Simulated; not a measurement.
# C2H7OSi radical: inputs that go wrong

3 inputs were typed for C2H7OSi radical. Each is run as it stands; the log then has to tell whether the result can be used.

Method: the settings change from run to run; program: unnamed code, Gaussian basis.

### 1 The geometry

The structure was relaxed beforehand with PBE0-D4 in a triple-zeta def2 set.

SMILES `[CH2][SiH](C)O`, 11 atoms, charge 0, spin multiplicity 2.

Atoms are counted from 1 here; the program's logs count them from 0.

Bond lengths: C1–Si2 1.844 Å, C1–H5 1.086 Å, C1–H6 1.087 Å, Si2–C3 1.865 Å, Si2–O4 1.654 Å, Si2–H7 1.488 Å, C3–H8 1.094 Å, C3–H9 1.093 Å, C3–H10 1.092 Å, O4–H11 0.958 Å. Angles: Si2–C1–H5 123.2°, Si2–C1–H6 122.4°, H5–C1–H6 114.3°, C1–Si2–C3 109.6°, C1–Si2–O4 110.8°, C1–Si2–H7 110.5°, C3–Si2–O4 112.4°, C3–Si2–H7 109.9°, O4–Si2–H7 103.5°, Si2–C3–H8 110.5°, Si2–C3–H9 111.6°, Si2–C3–H10 110.7°, H8–C3–H9 107.8°, H8–C3–H10 108.0°, H9–C3–H10 108.2°, Si2–O4–H11 116.9°.

### 2 Input 1

in.yaml

```yaml
crystal:
  periodic: [true, true, true]
  atoms:
    - {symbol: C, position_ang: [-1.225541, 1.126386, 0.393531]}
    - {symbol: Si, position_ang: [-0.124217, 0.025240, -0.593754]}
    - {symbol: C, position_ang: [1.412049, -0.364518, 0.388378]}
    - {symbol: O, position_ang: [-0.930288, -1.338792, -1.069598]}
    - {symbol: H, position_ang: [-0.896667, 1.653919, 1.284581]}
    - {symbol: H, position_ang: [-2.252447, 1.334114, 0.105056]}
    - {symbol: H, position_ang: [0.246846, 0.675988, -1.878884]}
    - {symbol: H, position_ang: [1.960428, 0.552946, 0.620935]}
    - {symbol: H, position_ang: [1.170122, -0.858154, 1.333542]}
    - {symbol: H, position_ang: [2.076477, -1.020891, -0.178118]}
    - {symbol: H, position_ang: [-1.371463, -1.843236, -0.384972]}
basis:
  gaussian: {orbitals: aug-cc-pVDZ, nuclear_model: gaussian}
magnetization: {spin_polarized: true, initial_magnetization: 1}
hamiltonian: {xc: {name: RPBE}, dispersion: d3bjatm}
scf: {lower_state_search: off}
```

Launch:

```console
$ dft run in.yaml --threads 4 --pin off --events-out ev --progress --plain --max-ram 10444MiB
```

The log of the run:

```text
Error: YAML parse error: error: line 2 column 3: crystal: missing field `lattice` (a structure is typed as `lattice` and `atoms`, a molecule's as `atoms` in Å alone, or read from a run's directory, `checkpoint`)
 --> <input>:2:3
  |
1 | crystal:
2 |   periodic: [true, true, true]
  |   ^ crystal: missing field `lattice` (a structure is typed as `lattice` and `atoms`, a molecule's as `atoms` in Å alone, or read from a run's directory, `checkpoint`)
3 |   atoms:
4 |     - {symbol: C, position_ang: [-1.225541, 1.126386, 0.393531]}
  |
```

It took 0.05 s on 4 threads of Arm Neoverse V1, shared host.

Diagnosis: The program refused the input. The molecule is marked periodic without a cell. To mend it, set periodic to false, or give a lattice.

### 3 Input 2

in.yaml

```yaml
crystal:
  periodic: [false, false, false]
  atoms:
    - {symbol: C, position_ang: [-1.102423, 1.024772, 0.503613]}
    - {symbol: Si, position_ang: [-0.049941, 0.271439, -0.851956]}
    - {symbol: C, position_ang: [1.271196, -0.565666, 0.426434]}
    - {symbol: O, position_ang: [-1.137565, -1.421829, -0.888274]}
    - {symbol: H, position_ang: [-0.969918, 1.643087, 1.359140]}
    - {symbol: H, position_ang: [-2.177045, 1.208546, 0.019742]}
    - {symbol: H, position_ang: [0.259174, 0.830851, -1.866478]}
    - {symbol: H, position_ang: [1.980186, 0.559663, 0.433324]}
    - {symbol: H, position_ang: [1.161065, -0.781407, 1.269901]}
    - {symbol: H, position_ang: [2.179327, -1.114056, -0.058676]}
    - {symbol: H, position_ang: [-1.435354, -1.758308, -0.562782]}
basis:
  gaussian: {orbitals: LANL2DZ, nuclear_model: gaussian}
total_charge: -1
hamiltonian: {xc: {name: BLYP}, dispersion: d4, pseudopotentials: {relativity: none}}
output: {forces: true}
```

Launched as before.

The log of the run:

```text
Error: <dir> can't be read: No such file or directory (os error 2)
```

Run time: 0.05 s. Hardware: 4 threads of Arm Neoverse V1, shared host.

Diagnosis: The program refused the input before any cycle. The line that matters: «<dir> can't be read: No such file or directory (os error 2)» No basis of that name is known. What to do: choose a basis that the program's library holds for every element. The input also asks for charge -1 and multiplicity 1, not those of the species named; set them back first. Its coordinates are also moved off the relaxed structure.

### 4 Input 3

in.yaml

```yaml
crystal:
  periodic: [false, false, false]
  atoms:
    - {symbol: C, position_ang: [-1.225541, 1.126386, 0.393531]}
    - {symbol: Si, position_ang: [-0.124217, 0.025240, -0.593754]}
    - {symbol: C, position_ang: [1.412049, -0.364518, 0.388378]}
    - {symbol: O, position_ang: [-0.930288, -1.338792, -1.069598]}
    - {symbol: H, position_ang: [-0.896667, 1.653919, 1.284581]}
    - {symbol: H, position_ang: [-2.252447, 1.334114, 0.105056]}
    - {symbol: H, position_ang: [0.246846, 0.675988, -1.878884]}
    - {symbol: H, position_ang: [1.960428, 0.552946, 0.620935]}
    - {symbol: H, position_ang: [1.170122, -0.858154, 1.333542]}
    - {symbol: H, position_ang: [2.076477, -1.020891, -0.178118]}
    - {symbol: H, position_ang: [-1.371463, -1.843236, -0.384972]}
basis:
  gaussian: {orbitals: aug-cc-pVDZ}
total_charge: -3
magnetization: {spin_polarized: true, initial_magnetization: 0}
hamiltonian: {xc: {name: r2SCAN0}}
```

Same command.

The log of the run:

```text
Functional definition: r2SCAN0
  name "r2SCAN0"
  cite "Bursch, Neugebauer, Ehlert & Grimme, J. Chem. Phys. 156, 134105 (2022) doi:10.1063/5.0086040"
  cite "Furness, Kaplan, Ning, Perdew & Sun, J. Phys. Chem. Lett. 11, 8208 (2020) doi:10.1021/acs.jpclett.0c02405"
  cite "Furness, Kaplan, Ning, Perdew & Sun, J. Phys. Chem. Lett. 11, 9248 (2020) doi:10.1021/acs.jpclett.0c03077"
  parent r2scan
  parameter a = 0.25
  parameter k0 = 0.174
  parameter k1 = 0.065
  parameter a1 = 4.9479
  exchange = (1 - a)*r2scan_x(k0 = k0, k1 = k1, a1 = a1) + a*exact_x
  correlation = r2scan_c
1446 factors; their error is unknown
mean field evaluation 1: about -12016.4082 eV, gradient 1.0e2 eV
mean field evaluation 2: about -11854.2910 eV, gradient 2.1e2 eV
mean field evaluation 4: about -12081.8771 eV, gradient 4.5e1 eV
mean field evaluation 8: about -12101.2316 eV, gradient 1.8e0 eV
mean field evaluation 16: about -12101.3234 eV, gradient 1.2e-2 eV
mean field evaluation 32: about -12101.4087 eV, gradient 1.3e0 eV
mean field evaluation 64: about -12100.9813 eV, gradient 6.8e0 eV
mean field evaluation 96: about -12101.3807 eV, gradient 1.1e-1 eV
mean field evaluation 128: about -12100.3371 eV, gradient 3.3e0 eV
mean field evaluation 160: about -12101.3522 eV, gradient 8.2e-1 eV
mean field evaluation 192: about -12101.1996 eV, gradient 6.5e-1 eV
a density is far from that of the atoms, so the factors are made again for it
1616 factors; integrals over basis functions are off by at most 9.8e-4 eV
Error: SIGTERM received: run cancelled behind 220 evaluations of the mean field
```

Wall time 91 s (4 threads of Arm Neoverse V1, shared host).

Diagnosis: The run hit its time limit. The charge is far from anything that the molecule holds. The typed spin has to follow the charge. It asks for charge -3; the species has 0. Fix: type the charge that the molecule really has.

### 5 Summary

| input | level | ended | cause | time |
| --- | --- | --- | --- | --- |
| 1 | RPBE/aug-cc-pVDZ | refused | the molecule is marked periodic without a cell | 0.05 s |
| 2 | BLYP/LANL2DZ | refused | no basis of that name is known | 0.05 s |
| 3 | r2SCAN0/aug-cc-pVDZ | timeout | the charge is far from anything that the molecule holds | 91 s |

**Reading.** 2 refused, 1 timeout. A refusal costs next to no computing time.
